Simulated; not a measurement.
# CH2BNS: single points with varied inputs

Aim: run CH2BNS under a spread of inputs, and see what each costs and gives.

The runs use an electronic-structure code, Gaussian basis; the settings change from run to run.

### Step 1. The molecule

The structure was relaxed beforehand with PBE0-D4 in a triple-zeta def2 set.

SMILES `S=C1BN1`, 6 atoms, charge 0, spin multiplicity 1.

Atoms are counted from 1 here; the program's logs count them from 0.

Bond lengths: S1–C2 1.608 Å, C2–B3 1.516 Å, C2–N4 1.373 Å, B3–N4 1.382 Å, B3–H5 1.181 Å, N4–H6 1.012 Å. Angles: S1–C2–B3 164.8°, S1–C2–N4 138.2°, B3–C2–N4 56.9°, C2–B3–N4 56.3°, C2–B3–H5 160.7°, N4–B3–H5 142.9°, C2–N4–B3 66.8°, C2–N4–H6 136.5°, B3–N4–H6 156.7°.

As a file:

```xyz
6
CH2BNS
S    -0.2660   -1.9939    1.2359
C     0.0346   -0.7145    0.3095
B     0.5940    0.2479   -0.7199
N    -0.4332    0.5666    0.1487
H     1.2574    0.6825   -1.5944
H    -1.1448    1.1473    0.5741
```

### Step 2. PBE-QIDH/aug-cc-pVTZ

This run has density fitting with def2-universal-jkfit, finite nuclei, high accuracy.

Input file in.yaml:

```yaml
crystal:
  periodic: [false, false, false]
  atoms:
    - {symbol: S, position_ang: [-0.265991, -1.993892, 1.235944]}
    - {symbol: C, position_ang: [0.034636, -0.714539, 0.309482]}
    - {symbol: B, position_ang: [0.594041, 0.247866, -0.719851]}
    - {symbol: N, position_ang: [-0.433222, 0.566633, 0.148666]}
    - {symbol: H, position_ang: [1.257403, 0.682516, -1.594391]}
    - {symbol: H, position_ang: [-1.144767, 1.147315, 0.574051]}
basis:
  gaussian: {orbitals: aug-cc-pVTZ, fitting: {mean_field: def2-universal-jkfit}, nuclear_model: gaussian}
hamiltonian: {xc: {name: PBE-QIDH}}
accuracy: high
output: {forces: true}
```

On the command line:

```
dft run in.yaml --threads 2 --pin off --events-out ev --progress --plain --max-ram 4352MiB
```

Output (excerpt; [...] marks lines left out):

```text
Functional definition: PBE-QIDH
  name "PBE-QIDH"
  cite "Brémond, Sancho-García, Pérez-Jiménez & Adamo, J. Chem. Phys. 141, 031101 (2014) doi:10.1063/1.4890314"
  cite "Perdew, Burke & Ernzerhof, Phys. Rev. Lett. 77, 3865 (1996) doi:10.1103/PhysRevLett.77.3865"
[...]
391 factors; integrals over basis functions are off by at most 8.8e-1 eV
[...]
mean field -14054.56829442 eV, -516.4958582915 hartree, gradient 2.4e-8 eV, S^2 0.000000; 0 other end points of the search recorded, 0 dependent functions left out
8 core orbitals not correlated: weight in the atoms' cores, before any rotation towards them, 1.000 or more for the frozen orbitals, at most 0.000 for the correlated occupied ones
reference -14054.56829607 eV, -516.4958583521 hartree; 10, 10 occupied and 216, 216 virtual orbitals, 391 factors
second order -19.36293523 eV of doubles, -0.00000000 eV of singles
[...]
Total energy: -14061.02260782 eV, -516.7330499339 hartree
Atom 0 at    -0.265991    -1.993892     1.235944 Å, force    -0.029111    -0.048054     0.052578 eV/Å
Atom 1 at     0.034636    -0.714539     0.309482 Å, force     0.047867     0.151669    -0.122054 eV/Å
Atom 2 at     0.594041     0.247866    -0.719851 Å, force     0.092254     0.004974    -0.094497 eV/Å
Atom 3 at    -0.433222     0.566633     0.148666 Å, force    -0.186226     0.098339     0.137718 eV/Å
Atom 4 at     1.257403     0.682516    -1.594391 Å, force    -0.080401    -0.062618     0.110870 eV/Å
Atom 5 at    -1.144767     1.147315     0.574051 Å, force     0.155617    -0.144310    -0.084614 eV/Å
Dipole moment:    -0.074619     0.794043    -0.314455 e Å
```

It took 31 s on 2 threads of Arm Neoverse V1, shared host; peak memory 0.58 GiB.

Largest force 0.252 eV/Å, dipole 4.12 D.

### Step 3. SVWN5/cc-pVDZ

Set apart from the defaults: multiplicity 3, high accuracy.

in.yaml, as its differences from that of step 2:

```diff
@@ -10,5 +10,5 @@
 basis:
-  gaussian: {orbitals: aug-cc-pVTZ, fitting: {mean_field: def2-universal-jkfit}, nuclear_model: gaussian}
-hamiltonian: {xc: {name: PBE-QIDH}}
+  gaussian: {orbitals: cc-pVDZ}
+magnetization: {spin_polarized: true, initial_magnetization: 2}
+hamiltonian: {xc: {name: SVWN5}}
 accuracy: high
-output: {forces: true}
```

Same command.

Output:

```text
Functional definition: SVWN5
  name "SVWN5"
  cite "Dirac, Proc. Camb. Phil. Soc. 26, 376 (1930) doi:10.1017/S0305004100016108"
  cite "Slater, Phys. Rev. 81, 385 (1951) doi:10.1103/PhysRev.81.385"
  cite "Vosko, Wilk & Nusair, Can. J. Phys. 58, 1200 (1980) doi:10.1139/p80-159"
  exchange = slater_x
  correlation = vwn5_c
1552 factors; integrals over basis functions are off by at most 3.2e-9 eV
mean field evaluation 1: about -13989.1202 eV, gradient 4.9e1 eV
mean field evaluation 2: about -13917.0307 eV, gradient 1.1e2 eV
mean field evaluation 4: about -13997.9081 eV, gradient 2.4e1 eV
mean field evaluation 8: about -14000.9565 eV, gradient 2.8e-1 eV
mean field evaluation 16: about -14000.9571 eV, gradient 1.7e-4 eV
mean field evaluation 32: about -14000.8289 eV, gradient 1.8e0 eV
mean field -14000.95706792 eV, -514.5256820563 hartree, gradient 8.4e-8 eV, S^2 2.002136; 5 other end points of the search recorded, 0 dependent functions left out
reference -14000.95707064 eV, -514.5256821565 hartree; 19, 17 occupied and 51, 53 virtual orbitals, 1552 factors
Total energy: -14000.95707064 eV, -514.5256821565 hartree
```

Wall time 3.1 s (2 threads of Arm Neoverse V1, shared host).

⟨S²⟩ 2.002.

### Step 4. revPBE/def2-TZVPD

Options: unrestricted orbitals, D3(BJ) with three-body dispersion.

in.yaml, as its differences from that of step 3:

```diff
@@ -10,5 +10,5 @@
 basis:
-  gaussian: {orbitals: cc-pVDZ}
-magnetization: {spin_polarized: true, initial_magnetization: 2}
-hamiltonian: {xc: {name: SVWN5}}
-accuracy: high
+  gaussian: {orbitals: def2-TZVPD}
+magnetization: {spin_polarized: true, initial_magnetization: 0}
+hamiltonian: {xc: {name: revPBE}, dispersion: d3bjatm}
+output: {forces: true}
```

Launched as before.

Output (excerpt; [...] marks lines left out):

```text
Functional definition: revPBE
  name "revPBE"
  cite "Zhang & Yang, Phys. Rev. Lett. 80, 890 (1998) doi:10.1103/PhysRevLett.80.890"
  cite "Perdew, Burke & Ernzerhof, Phys. Rev. Lett. 77, 3865 (1996) doi:10.1103/PhysRevLett.77.3865"
[...]
913 factors; their error is unknown
[...]
mean field -14068.88777963 eV, -517.0220896667 hartree, gradient 1.9e-5 eV, S^2 0.000000; 0 other end points of the search recorded, 0 dependent functions left out
[...]
reference -14068.88785005 eV, -517.0220922545 hartree; 18, 18 occupied and 157, 157 virtual orbitals, 913 factors
Total energy: -14069.18545833 eV, -517.0330291572 hartree
Atom 0 at    -0.265991    -1.993892     1.235944 Å, force    -0.113727    -0.552161     0.383881 eV/Å
Atom 1 at     0.034636    -0.714539     0.309482 Å, force     0.270190    -0.437211    -0.055400 eV/Å
Atom 2 at     0.594041     0.247866    -0.719851 Å, force     0.470956    -0.030096    -0.455058 eV/Å
Atom 3 at    -0.433222     0.566633     0.148666 Å, force    -0.404473     0.663653     0.078485 eV/Å
Atom 4 at     1.257403     0.682516    -1.594391 Å, force     0.097580     0.083710    -0.138319 eV/Å
Atom 5 at    -1.144767     1.147315     0.574051 Å, force    -0.320527     0.272104     0.186411 eV/Å
Dipole moment:    -0.087016     0.746894    -0.278999 e Å
```

It took 4.2 s on 2 threads of Arm Neoverse V1, shared host.

Largest force 0.781 eV/Å, dipole 3.85 D, ⟨S²⟩ 0.000.

### Step 5. CCSD(T)/cc-pVTZ-DK

Set apart from the defaults: the search for lower states set to full.

in.yaml, as its differences from that of step 4:

```diff
@@ -10,5 +10,5 @@
 basis:
-  gaussian: {orbitals: def2-TZVPD}
-magnetization: {spin_polarized: true, initial_magnetization: 0}
-hamiltonian: {xc: {name: revPBE}, dispersion: d3bjatm}
-output: {forces: true}
+  gaussian: {orbitals: cc-pVTZ-DK}
+hamiltonian: {xc: {name: HF}}
+correlation: {method: ccsd_t}
+scf: {lower_state_search: full}
```

Launched as before.

Output (excerpt; [...] marks lines left out):

```text
Functional definition: HF
  name "HF"
  cite "Fock, Z. Phys. 61, 126 (1930) doi:10.1007/BF01340294"
  parent pbe
[...]
886 factors; integrals over basis functions are off by at most 9.6e-4 eV
[...]
mean field -14064.04671594 eV, -516.8441838574 hartree, gradient 5.1e-6 eV, S^2 0.000000; 0 other end points of the search recorded, 0 dependent functions left out
8 core orbitals not correlated: weight in the atoms' cores, before any rotation towards them, 1.000 or more for the frozen orbitals, at most 0.000 for the correlated occupied ones
reference -14064.04671594 eV, -516.8441838574 hartree; 10, 10 occupied and 134, 134 virtual orbitals, 886 factors
second order -16.73568999 eV of doubles, -0.00000000 eV of singles
cycle   1  -16.75016151 eV  change   -1.4e-2 eV  update   1.1e-1
[...]
cycle  10  -17.34371964 eV  change    1.9e-5 eV  update   2.4e-5
perturbative correction -0.92667466 eV, -0.0340546655 hartree
Total energy: -14082.31711024 eV, -517.5156084639 hartree
Relativity: scalar
```

Wall time 18 s (2 threads of Arm Neoverse V1, shared host); peak memory 0.99 GiB.

T1 0.018.

### Step 6. wB97X/6-31G

Options: atoms shaken by 0.03 Å.

Input file in.yaml:

```yaml
crystal:
  periodic: [false, false, false]
  atoms:
    - {symbol: S, position_ang: [-0.193590, -1.996991, 1.212900]}
    - {symbol: C, position_ang: [0.057609, -0.739255, 0.363562]}
    - {symbol: B, position_ang: [0.644297, 0.228273, -0.743882]}
    - {symbol: N, position_ang: [-0.467954, 0.614321, 0.116262]}
    - {symbol: H, position_ang: [1.276826, 0.632328, -1.641957]}
    - {symbol: H, position_ang: [-1.189492, 1.137168, 0.626606]}
basis:
  gaussian: {orbitals: 6-31G}
hamiltonian: {xc: {name: wB97X}}
```

Same command.

Output (excerpt; [...] marks lines left out):

```text
Functional definition: wB97X
  name "wB97X"
  cite "Chai & Head-Gordon, J. Chem. Phys. 128, 084106 (2008) doi:10.1063/1.2834918"
  cite "Becke, J. Chem. Phys. 107, 8554 (1997) doi:10.1063/1.475007"
[...]
  # The coefficients of nought are those of the uniform gas.
[...]
      + exact_x_lr(omega)
[...]
      + integral(e_c_pw_opposite_spin*poly(b97_u_opposite, 1, cos1, cos2, cos3, cos4))
589 factors; integrals over basis functions are off by at most 1.9e-4 eV
190 factors; integrals over basis functions are off by at most 4.1e-6 eV
[...]
mean field -14065.98377806 eV, -516.9153695774 hartree, gradient 6.7e-5 eV, S^2 0.000000; 0 other end points of the search recorded, 0 dependent functions left out
reference -14065.98375655 eV, -516.9153687871 hartree; 18, 18 occupied and 26, 26 virtual orbitals, 589 factors
Total energy: -14065.98375655 eV, -516.9153687871 hartree
```

Run time: 1.8 s. Hardware: 2 threads of Arm Neoverse V1, shared host.

### Step 7. revPBE/6-31G

Set apart from the defaults: density fitting with def2-universal-jkfit, D4 dispersion.

Input file in.yaml:

```yaml
crystal:
  periodic: [false, false, false]
  atoms:
    - {symbol: S, position_ang: [-0.265991, -1.993892, 1.235944]}
    - {symbol: C, position_ang: [0.034636, -0.714539, 0.309482]}
    - {symbol: B, position_ang: [0.594041, 0.247866, -0.719851]}
    - {symbol: N, position_ang: [-0.433222, 0.566633, 0.148666]}
    - {symbol: H, position_ang: [1.257403, 0.682516, -1.594391]}
    - {symbol: H, position_ang: [-1.144767, 1.147315, 0.574051]}
basis:
  gaussian: {orbitals: 6-31G, fitting: {mean_field: def2-universal-jkfit}}
hamiltonian: {xc: {name: revPBE}, dispersion: d4}
output: {forces: true}
```

The command is unchanged.

Output (excerpt; [...] marks lines left out):

```text
Functional definition: revPBE
  name "revPBE"
  cite "Zhang & Yang, Phys. Rev. Lett. 80, 890 (1998) doi:10.1103/PhysRevLett.80.890"
  cite "Perdew, Burke & Ernzerhof, Phys. Rev. Lett. 77, 3865 (1996) doi:10.1103/PhysRevLett.77.3865"
[...]
391 factors; integrals over basis functions are off by at most 3.4e-2 eV
[...]
mean field -14065.03324975 eV, -516.8804383065 hartree, gradient 1.7e-5 eV, S^2 0.000000; 0 other end points of the search recorded, 0 dependent functions left out
[...]
reference -14065.03328361 eV, -516.8804395506 hartree; 18, 18 occupied and 26, 26 virtual orbitals, 391 factors
Total energy: -14065.41474077 eV, -516.8944578428 hartree
Atom 0 at    -0.265991    -1.993892     1.235944 Å, force    -0.438680    -2.188067     1.509237 eV/Å
Atom 1 at     0.034636    -0.714539     0.309482 Å, force     0.733944     0.061833    -0.762413 eV/Å
Atom 2 at     0.594041     0.247866    -0.719851 Å, force     1.308185     0.098775    -1.353274 eV/Å
Atom 3 at    -0.433222     0.566633     0.148666 Å, force    -1.412345     1.617140     0.616839 eV/Å
Atom 4 at     1.257403     0.682516    -1.594391 Å, force     0.068097     0.062772    -0.098656 eV/Å
Atom 5 at    -1.144767     1.147315     0.574051 Å, force    -0.259201     0.347547     0.088267 eV/Å
Dipole moment:    -0.113238     0.789916    -0.273910 e Å
```

It took 0.55 s on 2 threads of Arm Neoverse V1, shared host.

Largest force 2.694 eV/Å, dipole 4.05 D.

### Step 8. wB97X-V/def2-TZVPD

This run has a grid of angular degree 11.

in.yaml, as its differences from that of step 7:

```diff
@@ -10,4 +10,3 @@
 basis:
-  gaussian: {orbitals: 6-31G, fitting: {mean_field: def2-universal-jkfit}}
-hamiltonian: {xc: {name: revPBE}, dispersion: d4}
-output: {forces: true}
+  gaussian: {orbitals: def2-TZVPD, final_grid: {core_spheres: 5, valence_spheres: 4, degree: 11}}
+hamiltonian: {xc: {name: wB97X-V}}
```

Launched as before.

Output (excerpt; [...] marks lines left out):

```text
Functional definition: wB97X-V
  name "wB97X-V"
  cite "Mardirossian & Head-Gordon, Phys. Chem. Chem. Phys. 16, 9904 (2014) doi:10.1039/C3CP54374A"
  cite "Becke, J. Chem. Phys. 107, 8554 (1997) doi:10.1063/1.475007"
  cite "Vydrov & Van Voorhis, J. Chem. Phys. 133, 244103 (2010) doi:10.1063/1.3521275"
[...]
      + integral(e_c_pw_opposite_spin*poly(b97_u_opposite, cos0, cos1)) + vv10(b, c)
916 factors; their error is unknown
276 factors; integrals over basis functions are off by at most 3.1e-5 eV
[...]
mean field -14068.89825869 eV, -517.0224747652 hartree, gradient 6.2e-5 eV, S^2 0.000000; 0 other end points of the search recorded, 0 dependent functions left out
reference -14068.89825590 eV, -517.0224746627 hartree; 18, 18 occupied and 157, 157 virtual orbitals, 916 factors
Total energy: -14068.89825590 eV, -517.0224746627 hartree
```

Run time: 4.1 s. Hardware: 2 threads of Arm Neoverse V1, shared host; peak memory 0.4 GiB.

### Step 9. RPA/pcseg-2

Options: atoms shaken by 0.08 Å, a point charge of 0.50 e beside it, correlated electrons set to outside_noble_gas, the search for lower states set to off.

Input file in.yaml:

```yaml
crystal:
  periodic: [false, false, false]
  atoms:
    - {symbol: S, position_ang: [-0.300384, -1.915424, 1.393407]}
    - {symbol: C, position_ang: [-0.052781, -0.665306, 0.408948]}
    - {symbol: B, position_ang: [0.755194, 0.385880, -0.704592]}
    - {symbol: N, position_ang: [-0.372428, 0.579501, 0.249345]}
    - {symbol: H, position_ang: [1.184018, 0.533010, -1.626106]}
    - {symbol: H, position_ang: [-1.255587, 1.130468, 0.643129]}
basis:
  gaussian: {orbitals: pcseg-2, point_charges: [{charge: 0.50, position_ang: [3.913, 0.187, 0.992]}]}
hamiltonian: {xc: {name: HF}}
correlation: {method: rpa, electrons: outside_noble_gas}
scf: {lower_state_search: off}
```

Launched as before.

Output (excerpt; [...] marks lines left out):

```text
Functional definition: HF
  name "HF"
  cite "Fock, Z. Phys. 61, 126 (1930) doi:10.1007/BF01340294"
  parent pbe
[...]
931 factors; integrals over basis functions are off by at most 7.9e-4 eV
[...]
mean field -14031.34103957 eV, -515.6422724195 hartree, gradient 4.8e-6 eV, S^2 0.000000; 0 other end points of the search recorded, 0 dependent functions left out
8 core orbitals not correlated: weight in the atoms' cores, before any rotation towards them, 1.000 or more for the frozen orbitals, at most 0.000 for the correlated occupied ones
reference -14031.34103957 eV, -515.6422724195 hartree; 10, 10 occupied and 134, 134 virtual orbitals, 931 factors
Total energy: -14050.22936152 eV, -516.3364054482 hartree
Checks for a lower state left out: stability, starts, cluster_reference, orbital_swaps, neighbouring_geometries, increment
```

Run time: 1.5 s. Hardware: 2 threads of Arm Neoverse V1, shared host.

### Step 10. CAM-B3LYP/def2-mTZVPP

Options: finite nuclei, D4 dispersion, high accuracy.

Input file in.yaml:

```yaml
crystal:
  periodic: [false, false, false]
  atoms:
    - {symbol: S, position_ang: [-0.265991, -1.993892, 1.235944]}
    - {symbol: C, position_ang: [0.034636, -0.714539, 0.309482]}
    - {symbol: B, position_ang: [0.594041, 0.247866, -0.719851]}
    - {symbol: N, position_ang: [-0.433222, 0.566633, 0.148666]}
    - {symbol: H, position_ang: [1.257403, 0.682516, -1.594391]}
    - {symbol: H, position_ang: [-1.144767, 1.147315, 0.574051]}
basis:
  gaussian: {orbitals: def2-mTZVPP, nuclear_model: gaussian}
hamiltonian: {xc: {name: CAM-B3LYP}, dispersion: d4}
accuracy: high
output: {forces: true}
```

Launched as before.

Output (excerpt; [...] marks lines left out):

```text
Functional definition: CAM-B3LYP
  name "CAM-B3LYP"
  cite "Yanai, Tew & Handy, Chem. Phys. Lett. 393, 51 (2004) doi:10.1016/j.cplett.2004.06.011"
  cite "Iikura, Tsuneda, Yanai & Hirao, J. Chem. Phys. 115, 3540 (2001) doi:10.1063/1.1383587"
  cite "Becke, Phys. Rev. A 38, 3098 (1988) doi:10.1103/PhysRevA.38.3098"
  cite "Lee, Yang & Parr, Phys. Rev. B 37, 785 (1988) doi:10.1103/PhysRevB.37.785"
  cite "Vosko, Wilk & Nusair, Can. J. Phys. 58, 1200 (1980) doi:10.1139/p80-159"
[...]
  # Exact exchange under (alpha + beta erf(omega r))/r, Becke's under what is left of 1/r.
[...]
1928 factors; integrals over basis functions are off by at most 3.6e-9 eV
397 factors; integrals over basis functions are off by at most 1.5e-9 eV
[...]
mean field -14069.68822186 eV, -517.0515053761 hartree, gradient 8.5e-8 eV, S^2 0.000000; 0 other end points of the search recorded, 0 dependent functions left out
[...]
reference -14069.68823935 eV, -517.0515060189 hartree; 18, 18 occupied and 81, 81 virtual orbitals, 1928 factors
Total energy: -14069.78816927 eV, -517.0551783759 hartree
Atom 0 at    -0.265991    -1.993892     1.235944 Å, force    -0.077559    -0.252362     0.200967 eV/Å
Atom 1 at     0.034636    -0.714539     0.309482 Å, force     0.134473     0.343446    -0.302364 eV/Å
Atom 2 at     0.594041     0.247866    -0.719851 Å, force    -0.097744     0.033859     0.080874 eV/Å
Atom 3 at    -0.433222     0.566633     0.148666 Å, force     0.093524    -0.045880    -0.070713 eV/Å
Atom 4 at     1.257403     0.682516    -1.594391 Å, force    -0.070034    -0.062485     0.100465 eV/Å
Atom 5 at    -1.144767     1.147315     0.574051 Å, force     0.017340    -0.016578    -0.009229 eV/Å
Dipole moment:    -0.083934     0.790247    -0.303304 e Å
```

Wall time 6 s (2 threads of Arm Neoverse V1, shared host); peak memory 0.36 GiB.

Largest force 0.477 eV/Å, dipole 4.09 D.

### Step 11. The runs in one table

```csv
level,charge,multiplicity,geometry,functions,energy (eV),time
PBE-QIDH/aug-cc-pVTZ,0,1,relaxed,234,-14061.023,31 s
SVWN5/cc-pVDZ,0,3,relaxed,70,-14000.957,3.1 s
revPBE/def2-TZVPD,0,1,relaxed,175,-14069.185,4.2 s
CCSD(T)/cc-pVTZ-DK,0,1,relaxed,152,-14082.317,18 s
wB97X/6-31G,0,1,shaken,44,-14065.984,1.8 s
revPBE/6-31G,0,1,relaxed,44,-14065.415,0.55 s
wB97X-V/def2-TZVPD,0,1,relaxed,175,-14068.898,4.1 s
RPA/pcseg-2,0,1,"shaken, point charge",152,-14050.229,1.5 s
CAM-B3LYP/def2-mTZVPP,0,1,relaxed,99,-14069.788,6 s
```

### Step 12. What came out

| quantity | value |
| --- | --- |
| runs | 9 |
| quickest | revPBE/6-31G, 0.55 s |
| slowest | PBE-QIDH/aug-cc-pVTZ, 31 s |
| spread of total energies, same state and geometry | 21.3 eV |
| dipole, same state and geometry | 3.85 to 4.12 D |

**Reading.** Run time spans a factor of 56, from revPBE/6-31G to PBE-QIDH/aug-cc-pVTZ. The jobs differ in tasks and options as well as level. Total energies at one charge and spin differ by 21 eV between levels, so only differences within one level mean anything. Some of these runs are scalar-relativistic and others not, which shifts the totals of all-electron atoms past neon by eV; core potentials, where a basis has them, take the core out of the total altogether. At the PBE0-D4/def2-TZVP geometry and in the same state, runs without warnings or point charges leave forces up to 2.69 eV/Å (revPBE/6-31G). At that geometry and state the dipole changes by 7 % between the lowest and highest value.
